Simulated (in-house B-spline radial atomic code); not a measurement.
# Ds⁷¹⁺: excited configurations

Aim: the energies of several excited configurations of Ds⁷¹⁺ above a reference configuration, each from its own self-consistent run.

The numbers are computed with in-house B-spline radial atomic code version 1 (Dirac-Hartree-Fock, average of configuration, Fermi nucleus, basis-set limit), except any that are marked as measured or tabulated.

## Step 1: The system

| Quantity | Value |
| --- | --- |
| element | darmstadtium (Z = 110) |
| charge | +71 |
| electrons | 39 |
| configuration | [Kr] 4d3 |
| Hamiltonian | Dirac-Coulomb |
| nucleus | Fermi, rms radius 6.052 fm |

Outer shells as boxes (Hund's rule):

[Kr] 4d3
```
[Kr] core
4d [↑ ][↑ ][↑ ][  ][  ]
```

The boxes draw the filling by Hund's rule, which heavy ions in jj coupling don't follow; these runs average over all states of the configuration.

Settings of the run:

```ini
Z = 110
electrons = 39.0
configuration = [Kr] 4d3
hamiltonian = dirac
method = hf
spin_polarised = False
nucleus = fermi
rms_radius = 6.0522139476378785
mass_number = 282
atomic_mass = 282.166174
speed_of_light = 137.035999084
```

From the earlier run of the reference: total energy -40494.429663 hartree. Levels, eight at most:

```csv
orbital,occupation,energy (eV),<r> (bohr)
3p3/2,4,-11489.1,0.1226
3d3/2,4,-10771.1,0.1047
3d5/2,6,-10340.4,0.1107
4s1/2,2,-6788.04,0.2209
4p1/2,2,-6554.18,0.2154
4p3/2,4,-5721.94,0.2471
4d3/2,1.2,-5407.15,0.2339
4d5/2,1.8,-5257.96,0.2420
```

## Step 2: Run with [Ar] 3d9 4s2 4p6 4d3 7d1

The settings differ from step 1 so:

```diff
@@ -2,3 +2,3 @@
 electrons = 39.0
-configuration = [Kr] 4d3
+configuration = [Ar] 3d9 4s2 4p6 4d3 7d1
 hamiltonian = dirac
```

From the run's result record (rounded, not every field):

```text
{
  "status": "converged",
  "scf [iteration, energy, orbital gradient]": [
    [1, -39972.387438, 18.1],
    [2, -40164.3789709, 1.62],
    [3, -40166.2301953, 0.719],
    [4, -40166.5992834, 0.319],
    [5, -40166.6896547, 0.0355],
    [6, -40166.6907664, 0.000197],
    [7, -40166.6907664, 3.33e-06],
    [8, -40166.6907664, 6e-08]
  ],
  "energy [hartree]": {"total": -40166.6907664, "kinetic": 57927.274953, "nuclear": -103933.612409, "coulomb": 6284.37627045, "exact_exchange": -444.729580647},
  "breit [hartree]": {"gaunt": 77.93789, "retardation": -7.671287, "frequency_dependence": -2.358708},
  "qed [hartree]": {"self_energy": 78.58085, "uehling": -27.07037, "wichmann_kroll": 1.693254},
  "recoil [hartree]": 0.0416422,
  "total_with_corrections [hartree]": -40045.5374961,
  "orbitals [hartree, bohr; first row names the columns]": [
    ["name", "occ", "eps", "<r>"],
    ["1s1/2", 2.0, -6911.4465, 0.010168],
    ["2s1/2", 2.0, -1540.748, 0.041656],
    ["2p1/2", 2.0, -1502.3226, 0.032545],
    ["2p3/2", 4.0, -1141.7257, 0.045471],
    ["3s1/2", 2.0, -535.70271, 0.10868],
    ["3p1/2", 2.0, -518.17058, 0.10062],
    ["3p3/2", 4.0, -427.56701, 0.1222],
    ["3d3/2", 3.6, -401.99077, 0.10423],
    ["3d5/2", 5.4, -386.00643, 0.11015],
    ["4s1/2", 2.0, -252.83075, 0.2197],
    ["4p1/2", 2.0, -244.33479, 0.21399],
    ["4p3/2", 4.0, -213.29069, 0.24542],
    ["4d3/2", 1.2, -201.92288, 0.23201],
    ["4d5/2", 1.8, -196.33174, 0.24],
    ["7d3/2", 0.4, -58.808021, 0.87759],
    ["7d5/2", 0.6, -57.948968, 0.89126]
  ],
  "sum_r [bohr^k]": {"-1": 945.5905, "1": 5.673325, "2": 1.822466},
  "energy_minus_base [hartree]": 327.738897,
  "energy_minus_base_with_corrections [hartree]": 327.190235
}
```

It took 1 s on 1 thread, shared host.

energy_minus_base is the energy less that of the reference run.

## Step 3: [Kr] 4d2 7d1

The settings differ from step 2 so:

```diff
@@ -2,3 +2,3 @@
 electrons = 39.0
-configuration = [Ar] 3d9 4s2 4p6 4d3 7d1
+configuration = [Kr] 4d2 7d1
 hamiltonian = dirac
```

Main fields:

```text
{
  "status": "converged",
  "scf [iteration, energy, orbital gradient]": [
    [1, -40160.1359295, 17.9],
    [2, -40354.6598435, 1.81],
    [3, -40356.7207441, 0.801],
    [4, -40357.1280885, 0.354],
    [5, -40357.2264399, 0.041],
    [6, -40357.2277644, 0.00021],
    [7, -40357.2277644, 3.74e-06],
    [8, -40357.2277644, 6.75e-08]
  ],
  "energy [hartree]": {"total": -40357.2277645, "kinetic": 58113.9245324, "nuclear": -104413.0812, "coulomb": 6397.35512974, "exact_exchange": -455.426226346},
  "breit [hartree]": {"gaunt": 78.40187, "retardation": -7.718692, "frequency_dependence": -2.360102},
  "qed [hartree]": {"self_energy": 78.55532, "uehling": -27.05953, "wichmann_kroll": 1.692581},
  "recoil [hartree]": 0.04165535,
  "total_with_corrections [hartree]": -40235.6746606,
  "orbitals [hartree, bohr; first row names the columns]": [
    ["name", "occ", "eps", "<r>"],
    ["1s1/2", 2.0, -6906.9787, 0.010168],
    ["2s1/2", 2.0, -1536.3926, 0.041666],
    ["2p1/2", 2.0, -1497.915, 0.032553],
    ["2p3/2", 4.0, -1137.4594, 0.045495],
    ["3s1/2", 2.0, -532.93137, 0.1089],
    ["3p1/2", 2.0, -515.29463, 0.10085],
    ["3p3/2", 4.0, -425.15829, 0.12253],
    ["3d3/2", 4.0, -398.87264, 0.10463],
    ["3d5/2", 6.0, -383.00909, 0.1106],
    ["4s1/2", 2.0, -251.69175, 0.22041],
    ["4p1/2", 2.0, -243.0897, 0.21479],
    ["4p3/2", 4.0, -212.31273, 0.24634],
    ["4d3/2", 0.8, -200.94902, 0.23303],
    ["4d5/2", 1.2, -195.42226, 0.24101],
    ["7d3/2", 0.4, -58.69167, 0.87931],
    ["7d5/2", 0.6, -57.835993, 0.89299]
  ],
  "sum_r [bohr^k]": {"-1": 949.949, "1": 5.561369, "2": 1.781453},
  "energy_minus_base [hartree]": 137.201898,
  "energy_minus_base_with_corrections [hartree]": 137.053071
}
```

Run time: 0.97 s. Hardware: 1 thread, shared host.

## Step 4: [Kr] 4d2 7p1

The settings differ from step 3 so:

```diff
@@ -2,3 +2,3 @@
 electrons = 39.0
-configuration = [Kr] 4d2 7d1
+configuration = [Kr] 4d2 7p1
 hamiltonian = dirac
```

Main fields:

```text
{
  "status": "converged",
  "scf [iteration, energy, orbital gradient]": [
    [1, -40163.8244585, 17.9],
    [2, -40358.2618304, 1.9],
    [3, -40360.5726902, 0.836],
    [4, -40361.0232633, 0.367],
    [5, -40361.1300588, 0.0442],
    [6, -40361.1316509, 0.000222],
    [7, -40361.1316509, 3.62e-06],
    [8, -40361.1316509, 4.86e-08]
  ],
  "energy [hartree]": {"total": -40361.1316509, "kinetic": 58123.9865676, "nuclear": -104428.152747, "coulomb": 6398.52396877, "exact_exchange": -455.489440175},
  "breit [hartree]": {"gaunt": 78.43167, "retardation": -7.722257, "frequency_dependence": -2.363152},
  "qed [hartree]": {"self_energy": 78.5662, "uehling": -27.06189, "wichmann_kroll": 1.692768},
  "recoil [hartree]": 0.04165947,
  "total_with_corrections [hartree]": -40239.5466489,
  "orbitals [hartree, bohr; first row names the columns]": [
    ["name", "occ", "eps", "<r>"],
    ["1s1/2", 2.0, -6906.8805, 0.010168],
    ["2s1/2", 2.0, -1536.3609, 0.041667],
    ["2p1/2", 2.0, -1497.875, 0.032554],
    ["2p3/2", 4.0, -1137.4329, 0.045495],
    ["3s1/2", 2.0, -532.90961, 0.1089],
    ["3p1/2", 2.0, -515.27523, 0.10084],
    ["3p3/2", 4.0, -425.13664, 0.12252],
    ["3d3/2", 4.0, -398.84975, 0.10463],
    ["3d5/2", 6.0, -382.98578, 0.1106],
    ["4s1/2", 2.0, -251.66675, 0.22041],
    ["4p1/2", 2.0, -243.06566, 0.21478],
    ["4p3/2", 4.0, -212.28803, 0.24632],
    ["4d3/2", 0.8, -200.91818, 0.23305],
    ["4d5/2", 1.2, -195.39137, 0.24104],
    ["7p1/2", 0.33333, -64.994957, 0.81803],
    ["7p3/2", 0.66667, -60.625431, 0.878]
  ],
  "sum_r [bohr^k]": {"-1": 950.086, "1": 5.531809, "2": 1.720381},
  "energy_minus_base [hartree]": 133.298012,
  "energy_minus_base_with_corrections [hartree]": 133.181082
}
```

Run time: 0.94 s. Hardware: 1 thread, shared host.

## Step 5: [Ar] 3d10 4s2 4p5 4d3 4f1

The settings differ from step 4 so:

```diff
@@ -2,3 +2,3 @@
 electrons = 39.0
-configuration = [Kr] 4d2 7p1
+configuration = [Ar] 3d10 4s2 4p5 4d3 4f1
 hamiltonian = dirac
```

Main fields:

```text
{
  "status": "converged",
  "scf [iteration, energy, orbital gradient]": [
    [1, -40255.8726643, 20.3],
    [2, -40449.8743867, 1.94],
    [3, -40452.4083031, 0.844],
    [4, -40452.8952219, 0.368],
    [5, -40453.0083905, 0.0464],
    [6, -40453.0102592, 0.000314],
    [7, -40453.0102592, 3.49e-06],
    [8, -40453.0102592, 4.46e-08]
  ],
  "energy [hartree]": {"total": -40453.0102592, "kinetic": 58161.5674666, "nuclear": -104669.934903, "coulomb": 6509.47620951, "exact_exchange": -454.119032749},
  "breit [hartree]": {"gaunt": 78.2267, "retardation": -7.707156, "frequency_dependence": -2.338091},
  "qed [hartree]": {"self_energy": 78.46453, "uehling": -27.0399, "wichmann_kroll": 1.69108},
  "recoil [hartree]": 0.04165905,
  "total_with_corrections [hartree]": -40331.6714405,
  "orbitals [hartree, bohr; first row names the columns]": [
    ["name", "occ", "eps", "<r>"],
    ["1s1/2", 2.0, -6904.3393, 0.010167],
    ["2s1/2", 2.0, -1533.1639, 0.041662],
    ["2p1/2", 2.0, -1494.7715, 0.032551],
    ["2p3/2", 4.0, -1134.1812, 0.045493],
    ["3s1/2", 2.0, -529.63204, 0.10895],
    ["3p1/2", 2.0, -511.95869, 0.10097],
    ["3p3/2", 4.0, -421.93254, 0.12277],
    ["3d3/2", 4.0, -395.63444, 0.10472],
    ["3d5/2", 6.0, -379.79185, 0.11071],
    ["4s1/2", 2.0, -248.99732, 0.221],
    ["4p1/2", 1.6667, -240.64539, 0.21536],
    ["4p3/2", 3.3333, -210.13429, 0.24707],
    ["4d3/2", 1.2, -198.48165, 0.2341],
    ["4d5/2", 1.8, -193.01251, 0.24211],
    ["4f5/2", 0.42857, -180.06155, 0.2151],
    ["4f7/2", 0.57143, -178.30873, 0.21866]
  ],
  "sum_r [bohr^k]": {"-1": 952.2836, "1": 4.903119, "2": 0.9554548},
  "energy_minus_base [hartree]": 41.4194037,
  "energy_minus_base_with_corrections [hartree]": 41.0562907
}
```

Wall time 1.2 s (1 thread, shared host).

Radial density 4πr²n(r) and radial functions P(r) = rR(r):

```csv
r (bohr),4πr²n,4p3/2,4d5/2,4f7/2
0.000920,60.11,0.0121,0.0001,0.0000
0.00132,85.91,0.0230,0.0002,0.0000
0.00189,117.4,0.0429,0.0006,0.0000
0.00271,151.7,0.0792,0.0015,0.0000
0.00389,181.4,0.1434,0.0042,0.0000
0.00557,195.6,0.2510,0.0111,0.0001
0.00799,187.7,0.4212,0.0290,0.0006
0.0115,168.0,0.6633,0.0732,0.0021
0.0164,167.8,0.9312,0.1716,0.0075
0.0236,201.4,1.1037,0.3797,0.0260
0.0338,217.4,0.9137,0.7425,0.0826
0.0484,180.8,0.1219,1.2238,0.2378
0.0694,181.8,-1.0489,1.5259,0.5995
0.0995,200.1,-1.4720,1.0357,1.2535
0.143,114.9,-0.0329,-0.5633,2.0366
0.205,76.21,2.0390,-2.1433,2.3157
0.293,41.57,2.1178,-2.0129,1.6110
0.421,4.235,0.7316,-0.7320,0.5462
0.603,0.04392,0.0732,-0.0845,0.0671
0.865,1.914e-05,0.0013,-0.0020,0.0019
```

On the record's full grid the radial density has clear maxima near r = 0.0056, 0.034, 0.083 bohr.

## Step 6: Configuration [Kr] 4d2 7f1

The settings differ from step 5 so:

```diff
@@ -2,3 +2,3 @@
 electrons = 39.0
-configuration = [Ar] 3d10 4s2 4p5 4d3 4f1
+configuration = [Kr] 4d2 7f1
 hamiltonian = dirac
```

Main fields:

```text
{
  "status": "converged",
  "scf [iteration, energy, orbital gradient]": [
    [1, -40157.125098, 17.9],
    [2, -40352.0145696, 1.9],
    [3, -40354.2328169, 0.838],
    [4, -40354.6679525, 0.369],
    [5, -40354.7719845, 0.0437],
    [6, -40354.7734622, 0.00023],
    [7, -40354.7734622, 3.53e-06],
    [8, -40354.7734622, 6.88e-08]
  ],
  "energy [hartree]": {"total": -40354.7734622, "kinetic": 58110.3641442, "nuclear": -104407.270938, "coulomb": 6397.5724472, "exact_exchange": -455.439115225},
  "breit [hartree]": {"gaunt": 78.38036, "retardation": -7.71525, "frequency_dependence": -2.359758},
  "qed [hartree]": {"self_energy": 78.55412, "uehling": -27.0597, "wichmann_kroll": 1.692592},
  "recoil [hartree]": 0.04167169,
  "total_with_corrections [hartree]": -40233.2394235,
  "orbitals [hartree, bohr; first row names the columns]": [
    ["name", "occ", "eps", "<r>"],
    ["1s1/2", 2.0, -6907.0327, 0.010168],
    ["2s1/2", 2.0, -1536.4195, 0.041666],
    ["2p1/2", 2.0, -1497.9507, 0.032553],
    ["2p3/2", 4.0, -1137.4808, 0.045493],
    ["3s1/2", 2.0, -532.9112, 0.1089],
    ["3p1/2", 2.0, -515.27812, 0.10084],
    ["3p3/2", 4.0, -425.13704, 0.12252],
    ["3d3/2", 4.0, -398.85558, 0.10463],
    ["3d5/2", 6.0, -382.98962, 0.11059],
    ["4s1/2", 2.0, -251.67244, 0.22042],
    ["4p1/2", 2.0, -243.0699, 0.2148],
    ["4p3/2", 4.0, -212.29684, 0.24634],
    ["4d3/2", 0.8, -200.92996, 0.23307],
    ["4d5/2", 1.2, -195.40366, 0.24105],
    ["7f5/2", 0.42857, -55.896353, 0.8817],
    ["7f7/2", 0.57143, -55.594492, 0.8872]
  ],
  "sum_r [bohr^k]": {"-1": 949.8962, "1": 5.558782, "2": 1.781767},
  "energy_minus_base [hartree]": 139.656201,
  "energy_minus_base_with_corrections [hartree]": 139.488308
}
```

It took 1.2 s on 1 thread, shared host.

## Step 7: All configurations in order

| net move | configuration | energy above the reference (eV) | with Breit, QED, recoil (eV) | largest <r> (bohr) |
| --- | --- | --- | --- | --- |
| 4p → 4f | [Ar] 3d10 4s2 4p5 4d3 4f1 | 1127.08 | 1117.20 | 0.247 |
| 4d → 7p | [Kr] 4d2 7p1 | 3627.22 | 3624.04 | 0.878 |
| 4d → 7d | [Kr] 4d2 7d1 | 3733.45 | 3729.40 | 0.893 |
| 4d → 7f | [Kr] 4d2 7f1 | 3800.24 | 3795.67 | 0.887 |
| 3d → 7d | [Ar] 3d9 4s2 4p6 4d3 7d1 | 8918.23 | 8903.30 | 0.891 |

Quantum defects of the promoted electron, δ = n − ζ/√(−2ε) with ζ = 72 and ε its orbital energy in hartree:

| promotion | δ |
| --- | --- |
| 4d → 7p | 0.538 |
| 4d → 7d | 0.325 |
| 4d → 7f | 0.180 |
| 3d → 7d | 0.332 |

The lowest of them is 4p → 4f at 1127.08 eV and the highest 3d → 7d at 8918.23 eV. Koopmans' estimate of the ionisation threshold is 5257.96 eV; 1 configuration exceeds it by over 2 % and could autoionise. Of those tabulated, the defect is largest for 7p (0.54) and least for 7f (0.18); at this charge much of the defect is relativistic. Two partly filled shells share a symmetry and can mix in the average, which may lower the energy, for: 4d → 7d; 3d → 7d. These are averages over configurations, without correlation, not spectroscopic levels.
